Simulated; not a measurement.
**SrIrO3 (Pnma): electronic structure**

What is the electronic structure of SrIrO3 (Pnma) at the cell found before?

Program: an electronic-structure code. Level of theory: DFT PBE, scalar-relativistic, plane waves, PAW. These are calculated values, not measurements.

**The experiment to reproduce.**

In bulk, the $Pnma$ phase is made at 40 kbar and 1000 °C, whereas the ambient form is monoclinic $C2/c$ [2]. Most values below come from epitaxial films, so their strain belongs in the calculation.

For the bulk cell, earlier work reports edges of 5.60 Å along $a$, 7.89 Å along $b$ and 5.58 Å along $c$ (quoted in [2]). This is the better reference for a fully relaxed cell, since the films keep some strain. Thermal expansion and zero-point motion generally make a measured cell slightly larger than a static computed one. X-ray mapping of a semi-relaxed 92 nm film on SrTiO$_3$ gives $a = 5.542$, $b = 7.928$ and $c = 5.604$ Å [2], with the order of $a$ and $c$ reversed. An 8.5 nm film, described as strained to SrTiO$_3$, gives 5.521, 7.964 and 5.623 Å [2]. That cell is doubtful as a model of coherent strain: a cubic substrate would either make $a$ and $c$ equal or shorten $b$. A film coherently strained on LSAT has a pseudocubic out-of-plane constant of $4.02 \pm 0.01$ Å [1], which is not an orthorhombic axis.

Photoemission on the LSAT film finds two hole-like bands around $(\pi,0)$. The upper one has a quasiparticle mass of $2.4 \pm 0.5$ $m_e$ and peaks $3 \pm 2$ meV above the Fermi level; the other is heavier, at $6 \pm 2$ $m_e$ [1]. These masses include many-body renormalisation, which generally makes them heavier than bare band masses.

At 15 K, a 10 nm film on SrTiO$_3$ under 1.54% compression has a hole-like band top near $Z$ about 20 meV below the Fermi level and an electron-like band bottom at $U(T)$ about 40 meV below it [4]. The Dirac-like bands around $U$ are separated by about 28 meV, read from energy distribution curves, and the authors conclude that the node's degeneracy is lifted [4]. This gap is local; the material remains semimetallic. The $\beta$ band is about 290 meV wide, but its top comes from a parabolic extrapolation [4].

Optical transmission at room temperature shows an interband peak near 0.8 eV, nearly unchanged between relaxed and compressed films [3]. It is an oscillator centre, not a gap. A Fano-shaped Raman mode lies at 391 cm$^{-1}$ in a strain-relaxed 50 nm film on DyScO$_3$ [5].

Room-temperature resistivity is about 2 mΩ cm for a high-pressure polycrystal (quoted in [3]) and 0.122 mΩ cm for the 8.5 nm film, an order of magnitude below other reported films [2]. Neither tests a band structure directly.

Sources

[1] "Interplay of Spin-Orbit Interactions, Dimensionality, and Octahedral Rotations in Semimetallic SrIrO$_3$" (2015, arXiv:1501.02265)
[2] "Interface doping and the effect of strain and oxygen stoichiometry on the transport and electronic structure properties of SrIrO$_3$ heterostructures" (2024, arXiv:2406.01845)
[3] "Compressive strain-induced metal-insulator transition in orthorhombic SrIrO3 thin films" (2014, arXiv:1406.6640)
[4] "Direct observation of the Dirac nodes lifting in semimetallic perovskite SrIrO3 thin films" (2016, doi:10.1038/srep30309)
[5] "Strange semimetal dynamics in SrIrO3" (2020, doi:10.1038/s41467-020-18092-6)

Compared below:

From “Pseudosymmetry in Tetragonal Perovskite SrIrO3 Synthesized under High Pressure”, 2024, pmc:11425847, for a powder of SrIrO3: lattice constant a 5.5909 ± 0.0001 Å; lattice constant c 5.5617 ± 0.0001 Å.

The runs below are set against these values where they give the same quantity.

## Step 1: The starting structure

The structure is orthorhombic, space group Pnma (No. 62). Conventional cell: a = 5.675 Å, b = 7.929 Å, c = 5.597 Å, α = 90.00°, β = 90.00°, γ = 90.00°. Sr (site symmetry m) is surrounded by 8 O at 2.43 to 2.77 Å. Ir (site symmetry -1) is surrounded by 6 O at 2.04 to 2.05 Å. Around O (site symmetry m) lie 2 Ir at 2.04 Å and 2 Sr at 2.43 to 2.52 Å. O (site symmetry 1) is surrounded by 2 Ir at 2.04 to 2.05 Å and 3 Sr at 2.45 to 2.77 Å.

Coordinates:

```
Sr Ir O
1.0
     5.67499    0.00000    0.00000
     0.00000    7.92860    0.00000
     0.00000    0.00000    5.59678
Sr Ir O
4 4 12
Cartesian
  0.2313 1.9822 5.5508
  3.0688 1.9822 2.8444
  5.4437 5.9465 0.0460
  2.6062 5.9465 2.7524
  0.0000 0.0000 2.7984
  2.8375 3.9643 0.0000
  0.0000 3.9643 2.7984
  2.8375 0.0000 0.0000
  5.5396 1.9822 2.3575
  2.7021 1.9822 0.4409
  0.1354 5.9465 3.2393
  2.9729 5.9465 5.1559
  4.4951 0.3223 4.4372
  1.6576 3.6420 3.9580
  1.1799 4.2866 1.1596
  4.0174 7.6063 1.6388
  1.1799 7.6063 1.1596
  4.0174 4.2866 1.6388
  4.4951 3.6420 4.4372
  1.6576 0.3223 3.9580
```

Starting moments: Ir 0.15, -0.15 μB.

## Step 2: A single point with the electronic structure

File input.yaml:

```yaml
crystal:
  lattice:
    - [5.6749927207, 2.132e-07, 0.0]
    - [2.979e-07, 7.9286039403, 0.0]
    - [0.0, 0.0, 5.5967776846]
  atoms:
    - { symbol: Sr, position: [0.040752041, 0.2500001471, 0.9917831454] }
    - { symbol: Sr, position: [0.540752041, 0.2500001471, 0.5082168546] }
    - { symbol: Sr, position: [0.959247959, 0.7499998529, 0.0082168546] }
    - { symbol: Sr, position: [0.459247959, 0.7499998529, 0.4917831454] }
    - { symbol: Ir, position: [0.0, 0.0, 0.5], spin: 0.15 }
    - { symbol: Ir, position: [0.5, 0.5, 0.0], spin: -0.15 }
    - { symbol: Ir, position: [0.0, 0.5, 0.5], spin: -0.15 }
    - { symbol: Ir, position: [0.5, 0.0, 0.0], spin: 0.15 }
    - { symbol: O, position: [0.9761427566, 0.2500000052, 0.4212283206] }
    - { symbol: O, position: [0.4761427566, 0.2500000052, 0.0787716794] }
    - { symbol: O, position: [0.0238572434, 0.7499999948, 0.5787716794] }
    - { symbol: O, position: [0.5238572434, 0.7499999948, 0.9212283206] }
    - { symbol: O, position: [0.7920872768, 0.0406496147, 0.7928146352] }
    - { symbol: O, position: [0.2920872108, 0.4593504872, 0.7071854347] }
    - { symbol: O, position: [0.2079127892, 0.5406495128, 0.2071854347] }
    - { symbol: O, position: [0.7079127232, 0.9593503853, 0.2928146352] }
    - { symbol: O, position: [0.2079127232, 0.9593503853, 0.2071853648] }
    - { symbol: O, position: [0.7079127892, 0.5406495128, 0.2928145653] }
    - { symbol: O, position: [0.7920872108, 0.4593504872, 0.7928145653] }
    - { symbol: O, position: [0.2920872768, 0.0406496147, 0.7071853648] }
basis:
  ecutwfc: 420
  ecutrho_ratio: 4
kpoints:
  mp_grid: { grid: [4, 4, 6] }
  band_path:
    path:
      - [[0.0, 0.0, 0.0], [0.5, 5.0e-08, 0.0], [0.5, 0.50000005, 0.0], [0.0, 0.5, 0.0], [0.0, 0.0, 0.0], [0.0, 0.0, 0.5], [0.5, 5.0e-08, 0.5], [0.5, 0.50000005, 0.5], [0.0, 0.5, 0.5], [0.0, 0.0, 0.5]]
      - [[0.5, 5.0e-08, 0.0], [0.5, 5.0e-08, 0.5]]
      - [[0.0, 0.5, 0.0], [0.0, 0.5, 0.5]]
      - [[0.5, 0.50000005, 0.0], [0.5, 0.50000005, 0.5]]
    npoints: 10
hamiltonian:
  xc: pbe
scf:
  occupations: { method: gaussian, width: 0.05 }
  lower_state_search: "off"
  n_extra_bands: 60
output:
  forces: true
  stress: true
  eigenvalues: true
  populations: true
  dos: { projected: true, de: 0.02, nscf_kmesh: { grid: [6, 6, 9] } }
  bader: false
magnetization:
  spin_polarized: true
checkpoint:
  read: start.run
  write: ck
  compress: false
  write_wavefunctions: false
  write_every: 100000
```

The run starts from a saved state of the same cell, the folder start.run.

Command:

```console
> dft run input.yaml --threads 8 --pin off --max-ram 22528MiB --backend cpu --events-out ev --progress --plain --runs-dir out
```

The program printed:

```text
Warning: checkpoint.read: spin seed differs: saved 5285acccca3b…, current d5d0c47177d9…; the loaded state replaces the seed-built initial guess (but the starting_ns of a DFT+U solve that opens without the state's occupation matrices), so the run may converge into the producing seed's basin, or, where the symmetry group that follows from this deck's starting moments and starting_ns does not hold the saved magnetisation, lose that magnetisation at its first build. Where atoms have moved since the state was saved, this difference can also decide whether moments are moved with them. A self-consistent run of this deck without the state starts from its starting moments and, under a DFT+U term, its starting_ns
Warning: RAYON_NUM_THREADS=8 ignored (pool sized by the plan → 8); use --threads N
scf.n_extra_bands = 60 over 90 filled bands (N_el = 180.0): the run solves 150 bands
Engine: dft, aarch64-unknown-linux-gnu
Pseudopotentials: kind: paw
Pseudopotential: Sr, paw, valence charge 10, recommended cutoff 420 eV (normal), Sr.paw
Pseudopotential: Ir, paw, valence charge 17, recommended cutoff 420 eV (normal), Ir.paw
Pseudopotential: O, paw, valence charge 6, recommended cutoff 420 eV (normal), O.paw
Functional definition: PBE
  parameter kappa = 0.804
  parameter beta = 0.06672455060314922
  exchange = pbe_x(kappa = kappa, mu = beta*pi^2/3)
  correlation = pbe_c(beta = beta)
Crystal: 20 atoms, lattice volume = 251.826 Å³
Basis set: ecut = 420 eV, 4903 PW (Γ), exchange–correlation on 80×108×80 points (8 copies of the dense FFT grid, shifted against one another)
Bands: 150, of which v1, the nominal top of the filled ones, is band 90 counted from 1 (89 counted from 0)
Symmetry: 4 space group operations
Space group: P21/c (ITA 14), of the structure as read, at distance tolerance 6.3e-5 Å
Magnetic group: BNS 62.446 (UNI 544), of the structure as read, at distance tolerance 6.3e-5 Å
k-points: 40 of 96
Non-local potential: Sr, projectors of the file, l = 0: 3, l = 1: 2, l = 2: 2
Non-local potential: Ir, projectors of the file, l = 0: 3, l = 1: 2, l = 2: 2, l = 3: 1
Non-local potential: O, projectors of the file, l = 0: 2, l = 1: 2, l = 2: 1
PAW form: soft (Blöchl's): semilocal exchange-correlation on the pseudo side does not see the compensation charge
PAW one-centre angular grid: Sr, 110 points (default); XC on 64 Gauss nodes
PAW one-centre angular grid: Ir, 590 points (default); XC on 64 Gauss nodes
PAW one-centre angular grid: O, 110 points (default); XC on 64 Gauss nodes
Initial density: read from a saved state, or passed on in memory by an earlier SCF of this step, an earlier step, the calling program or the single point that the run made first
Starting moments: Σ|m| = 0.6 μB on 4 of 20 sites; this step starts from the density that it was given
Initial wavefunctions: pseudopotential atomic-orbital guess
Functional: x = pbe(κ = 0.804, μ = 0.2195149727645171), c = pbe(β = 0.06672455060314922)
iter 1 solved again at ethr=3.50e-7 eV; its pass at ethr=3.10e-3 eV (dr2=6.30e-4 eV) is discarded
SCF iter   1: F=—  HF=-68729.369480 eV  |F-HF|=—  |Δ(HF+E_count)|=         —  Δρ=4.91e-7 (↑4.61e-7 ↓4.91e-7)  dr2=1.36e-9  dr2_m=1.85e-11  M=0.000 μB ∫|m|=1.150 μB  β_m=0.30  ethr=3.50e-7  ⟨swp⟩=5.6  Hψ=96348  notcnv=0  defer=4
eigensolver tolerance schedule: the retry pair's looser diagonalisation over-reported the residual by 464708.12 of it (diagonalisation noise at an unbounded share of the residual, at the tolerance the schedule requests for it); recorded, not acted on — ethr = c·dr2/N_el stays at c = 1.0e-1
preconditioner: auto → Kerker (q_TF=auto, 2.580 Å⁻¹)  [metal: Δε(μ)=0.007 eV  Ē_g=17.518 eV  σ=0.050 eV  W_gap=0.08  n_scr=66 (ndim 8)  ℏωp=27.7 eV  f_vac=0.001  D(μ)=16.25/eV (n_scr^D=160)]
spin=Collinear: Kerker preconditioning applied to the charge; magnetization (m = ρ↑ − ρ↓) channel mixes plain (no charge-response kernel on spin).
SCF iter   2: F=—  HF=-68729.369439 eV  |F-HF|=—  |Δ(HF+E_count)|=   4.13e-5  Δρ=2.00e-7 (↑2.00e-7 ↓1.78e-7)  dr2=1.91e-10  dr2_m=1.20e-11  M=0.000 μB ∫|m|=1.150 μB  β_m=0.27  ethr=1.00e-12  ⟨swp⟩=10.2  Hψ=59339  notcnv=0
SCF iter   3: F=-68729.369439 eV  HF=-68729.369439 eV  |F-HF|=5.82e-11  |Δ(HF+E_count)|=  1.46e-11  Δρ=1.48e-7 (↑1.46e-7 ↓1.48e-7)  dr2=9.95e-11  dr2_m=1.15e-11  M=0.000 μB ∫|m|=1.150 μB  ethr=1.00e-12  ⟨swp⟩=1.0  Hψ=24531  notcnv=0
SCF 1 converged in 3 iterations: F = -68729.369439 eV  dr2 = 9.95e-11
NSCF: frozen V_eff on 124 k-points
NSCF: frozen V_eff on 100 k-points
SCF converged after 3 iterations
Magnetization: 0.0000 μB (90.0000 up, 90.0000 down)
Absolute magnetization: 1.1511 μB (∫|ρ↑−ρ↓|, with the PAW one-centre terms)
Spin contamination: 0.3272 ħ² per cell (⟨S²⟩ above its minimum at these occupations)
Per-site moments (μB) at R_I (Å): [(2.4531036648326083e-8, 1.0029175420959762), (2.45310366399756e-8, 1.0029175420959762), (2.4531036590826426e-8, 1.0029175420959764), (2.4531036681733665e-8, 1.0029175420959762), (0.13875082787063242, 0.8394772528848745), (-0.13874406300367415, 0.8394772279307182), (-0.13874406300367417, 0.8394772279307182), (0.13875082787063253, 0.8394772528848747), (7.163919711200475e-7, 0.8394772279307183), (7.163919710651358e-7, 0.8394772279307182), (7.163919710984848e-7, 0.8394772279307182), (7.163919711133132e-7, 0.8394772279307182), (0.040775547820248705, 0.8435368977377921), (-0.04077374923148597, 0.8435368165588757), (-0.040773749231485995, 0.8435368165588757), (0.04077554782024874, 0.8435368977377922), (0.04077554782024872, 0.8435368977377922), (-0.04077374923148596, 0.8435368165588757), (-0.040773749231485974, 0.8435368165588757), (0.04077554782024875, 0.8435368977377921)]
Free energy (F): -68729.369439 eV
Harris-Foulkes:  -68729.369439 eV  (|F-HF|=5.82e-11)
Internal energy: -68729.349123 eV  (E = F + TS)
E sigma→0 (E₀):  -68729.359281 eV
Entropy (-TS):   -0.020316 eV (-1.016 meV/atom)
Fermi energy:    12.398909 eV
--- Per-component energies (eV) ---
  E_band       = -1144.638393
  E_kinetic    = 5571.031678
  E_local      = -13169.510797  (includes V_loc(G=0)·N_el)
  E_nonlocal   = 1678.450880
  E_hartree    = 4631.699619
  E_xc         = -2647.915514
  E_vxc        = -2974.980617  (∫ρ·V_xc dr)
  E_paw        = -49565.602701  (= ΣΔE_a)
  E_vpaw       = -1513.059548  (= ΣTr[D̂ρ^β])
  E_aug_tail   = 0.029681  (compensation charges beyond the density's cutoff)
  E_ewald      = -15227.531968
  E_smearing   = -0.020316  (= −TS)
  E_closure    = 0.000000  (closes the sum)
  Σ components = -68729.369439   (vs F -68729.369439, Δ=0.00e0)
--- Forces (eV/Å), atoms counted from 1 ---
  atom   1  Sr    -0.00276099    -0.00000720    -0.00223724
  atom   2  Sr    -0.00276099    -0.00000720     0.00223724
  atom   3  Sr     0.00276099     0.00000720     0.00223724
  atom   4  Sr     0.00276099     0.00000720    -0.00223724
  atom   5  Ir     0.00000000     0.00000000     0.00000000
  atom   6  Ir     0.00000000     0.00000000     0.00000000
  atom   7  Ir     0.00000000     0.00000000     0.00000000
  atom   8  Ir     0.00000000     0.00000000    -0.00000000
  atom   9  O      0.00260345    -0.00000172     0.00179523
  atom  10  O      0.00260345    -0.00000172    -0.00179523
  atom  11  O     -0.00260345     0.00000172    -0.00179523
  atom  12  O     -0.00260345     0.00000172     0.00179523
  atom  13  O      0.00106031    -0.00230523     0.00487075
  atom  14  O      0.00106140     0.00230417    -0.00487199
  atom  15  O     -0.00106140    -0.00230417    -0.00487199
  atom  16  O     -0.00106031     0.00230523     0.00487075
  atom  17  O     -0.00106031     0.00230523    -0.00487075
  atom  18  O     -0.00106140    -0.00230417     0.00487199
  atom  19  O      0.00106140     0.00230417     0.00487199
  atom  20  O      0.00106031    -0.00230523    -0.00487075
  max |Σ_I F_I| component: 8.67e-19 eV/Å
--- Stress (GPa, compression-positive) ---
        0.034345      -0.000003       0.000000
       -0.000003      -0.036514       0.000000
        0.000000       0.000000       0.020974
  P = ⅓ Tr σ = 0.0063 GPa (0.063 kbar)
--- Band table (eV; the first three rows and the last of 80) ---
  k-point 0 ↑: bands = ["-80.7839", "-80.7838", "-80.6833", "-80.6832", "-37.7752", "-37.7721", "-37.6311", "-37.6281", "-37.6236", "-37.6181", "-37.5500", "-37.5478", "-37.5053", "-37.5010", "-37.4382", "-37.4378", "-21.0099", "-20.9873", "-20.9665", "-20.9497", "-6.9659", "-6.8449", "-6.4938", "-6.2626", "-6.1676", "-6.0979", "-6.0710", "-6.0070", "-5.7159", "-5.7007", "-5.6525", "-5.5682", "-3.1819", "-3.1698", "-3.1668", "-3.1546", "-3.0191", "-2.9776", "-2.9616", "-2.9107", "-2.8913", "-2.6403", "-2.5467", "-2.4772", "4.5748", "4.6215", "4.6632", "4.8284", "4.8714", "4.9334", "5.7976", "6.5041", "6.5687", "6.5800", "7.3212", "7.3273", "7.4612", "7.5033", "7.5661", "7.6106", "7.6451", "7.6986", "7.7309", "8.2322", "8.4802", "8.6067", "9.2352", "9.2449", "9.2792", "9.4526", "9.5613", "9.6582", "9.6810", "9.7219", "9.7654", "9.8268", "9.8612", "9.8817", "9.9598", "10.0512", "10.0921", "10.1232", "10.3127", "10.4045", "11.4408", "11.6869", "11.8585", "11.9258", "12.2100", "12.3813", "12.5748", "12.9028", "13.4926", "13.5702", "13.6734", "13.9966", "14.9336", "16.1504", "17.4820", "17.5596", "17.5735", "17.8795", "17.8906", "18.0094", "18.0476", "18.1929", "18.5348", "19.2919", "19.4836", "19.5921", "19.8424", "19.9103", "20.1198", "20.3503", "20.3936", "20.5533", "20.5999", "20.8988", "21.1337", "21.2104", "21.3282", "21.3803", "21.7978", "22.0821", "22.1855", "22.7942", "22.9820", "23.1687", "23.5155", "23.8591", "23.9120", "24.7149", "25.2150", "25.2680", "25.3813", "25.4939", "25.5168", "25.8710", "26.1457", "26.2280", "26.5953", "26.8442", "26.9196", "27.5056", "27.9081", "28.0296", "28.1126", "28.8091", "29.0363", "29.1006"]
[... 3 lines left out ...]
--- Löwdin populations: 20 sites ---
  site symbol       q [e]    m [muB]
     0     Sr      8.2957     0.0000
     1     Sr      8.2957     0.0000
     2     Sr      8.2957     0.0000
     3     Sr      8.2957     0.0000
     4     Ir     15.6500     0.1778
     5     Ir     15.6500    -0.1778
     6     Ir     15.6500    -0.1778
     7     Ir     15.6500     0.1778
     8      O      6.8927     0.0000
     9      O      6.8927     0.0000
    10      O      6.8927     0.0000
    11      O      6.8927     0.0000
    12      O      6.8960     0.0490
    13      O      6.8960    -0.0490
    14      O      6.8960    -0.0490
    15      O      6.8960     0.0490
    16      O      6.8960     0.0490
    17      O      6.8960    -0.0490
    18      O      6.8960    -0.0490
    19      O      6.8960     0.0490
  spilling = 0.008214 (of n_electrons = 180.000000)
```

Wall time 3.2 min (8 threads of Arm Neoverse V1, shared host); peak memory 5.4 GiB.

In short: volume 12.591 Å³/atom, pressure 0.01 GPa, no gap, moments in the atoms' spheres Ir 0.14, -0.14 μB.

Band energies at the corners of the path (eV from the Fermi level), the three nearest on each side:

```tsv
point	filled	empty
Γ ↑	-0.47 -0.19 -0.02	0.18 0.50 1.09
X ↑	-0.41 -0.33 -0.33	0.12 0.12 1.36
S ↑	-0.40 -0.30 -0.30	2.71 2.71 2.78
Y ↑	-0.86 -0.74 -0.64	0.01 0.14 0.14
Z ↑	-0.47 -0.34 -0.34	0.17 0.17 1.36
U ↑	-0.33 -0.01 -0.01	0.27 0.27 1.11
R ↑	-0.52 -0.04 -0.04	0.12 0.12 1.32
T ↑	-0.42 -0.24 -0.24	2.82 2.82 2.84
Γ ↓	-0.47 -0.19 -0.02	0.18 0.50 1.09
X ↓	-0.41 -0.33 -0.33	0.12 0.12 1.36
S ↓	-0.40 -0.30 -0.30	2.71 2.71 2.78
Y ↓	-0.86 -0.74 -0.64	0.01 0.14 0.14
Z ↓	-0.47 -0.34 -0.34	0.17 0.17 1.36
U ↓	-0.33 -0.01 -0.01	0.27 0.27 1.11
R ↓	-0.52 -0.04 -0.04	0.12 0.12 1.32
T ↓	-0.42 -0.24 -0.24	2.82 2.82 2.84
```

Bands that cross the Fermi level on the path (counted from 0), with the number of crossings: 88 ↑: 3, 89 ↑: 7, 90 ↑: 6, 91 ↑: 6, 88 ↓: 3, 89 ↓: 7, 90 ↓: 6, 91 ↓: 6.

Counts of states by energy window, in eV from the Fermi level:

```tsv
from	to	up	down	O 2p	Ir 5d
-7	-6	3.99	3.99	4.93	2.44
-6	-5	8.26	8.26	10.36	5.18
-5	-4	6.02	6.02	7.89	3.65
-4	-3	4.97	4.97	7.77	1.61
-3	-2	8.97	8.97	16.37	0.84
-2	-1	2.27	2.27	2.04	2.38
-1	0	7.28	7.28	5.57	8.37
0	1	2.33	2.33	1.90	2.60
1	2	2.88	2.88	1.64	3.42
2	3	1.70	1.70	1.07	1.83
3	4	1.68	1.68	1.25	1.67
4	5	1.70	1.70	1.36	1.47
5	6	1.92	1.92	0.45	0.27
```

Spin moments on the atoms, as numbers (put along z; the direction is arbitrary without spin–orbit coupling):

```tsv
atom	x (μB)	y (μB)	z (μB)
Ir5	0.00	0.00	0.14
Ir6	0.00	0.00	-0.14
Ir7	0.00	0.00	-0.14
Ir8	0.00	0.00	0.14
O13	0.00	0.00	0.04
O14	0.00	0.00	-0.04
O15	0.00	0.00	-0.04
O16	0.00	0.00	0.04
O17	0.00	0.00	0.04
O18	0.00	0.00	-0.04
O19	0.00	0.00	-0.04
O20	0.00	0.00	0.04
```

## Step 3: Summary of results

| quantity | value |
| --- | --- |
| pressure | 0.01 GPa |
| gap | none (metal) |
| states at the Fermi level | about 12 (mean within 0.5 eV; 17 at the level itself) per eV per cell |
| spin moments in spheres | Ir 0.14, -0.14 μB |

**Reading.** There is no gap at this level of theory; the largest share of the states at the Fermi level is Ir 5d (57 % of the projected weight, then O 2p with 41 %). Measured lattice constant a of SrIrO3: 5.5909 Å (powder; quoted in “Pseudosymmetry in Tetragonal Perovskite SrIrO3 Synthesized under High Pressure”, 2024, pmc:11425847). This calculation gives 5.675 Å (+1.5 %). The calculation is for 0 K without zero-point motion. Measured lattice constant c of SrIrO3: 5.5617 Å (powder; quoted in “Pseudosymmetry in Tetragonal Perovskite SrIrO3 Synthesized under High Pressure”, 2024, pmc:11425847). This calculation gives 5.597 Å (+0.6 %). Spin–orbit coupling is left out, though the cell holds Ir; in elements this heavy it can shift levels and gaps by tenths of an eV.
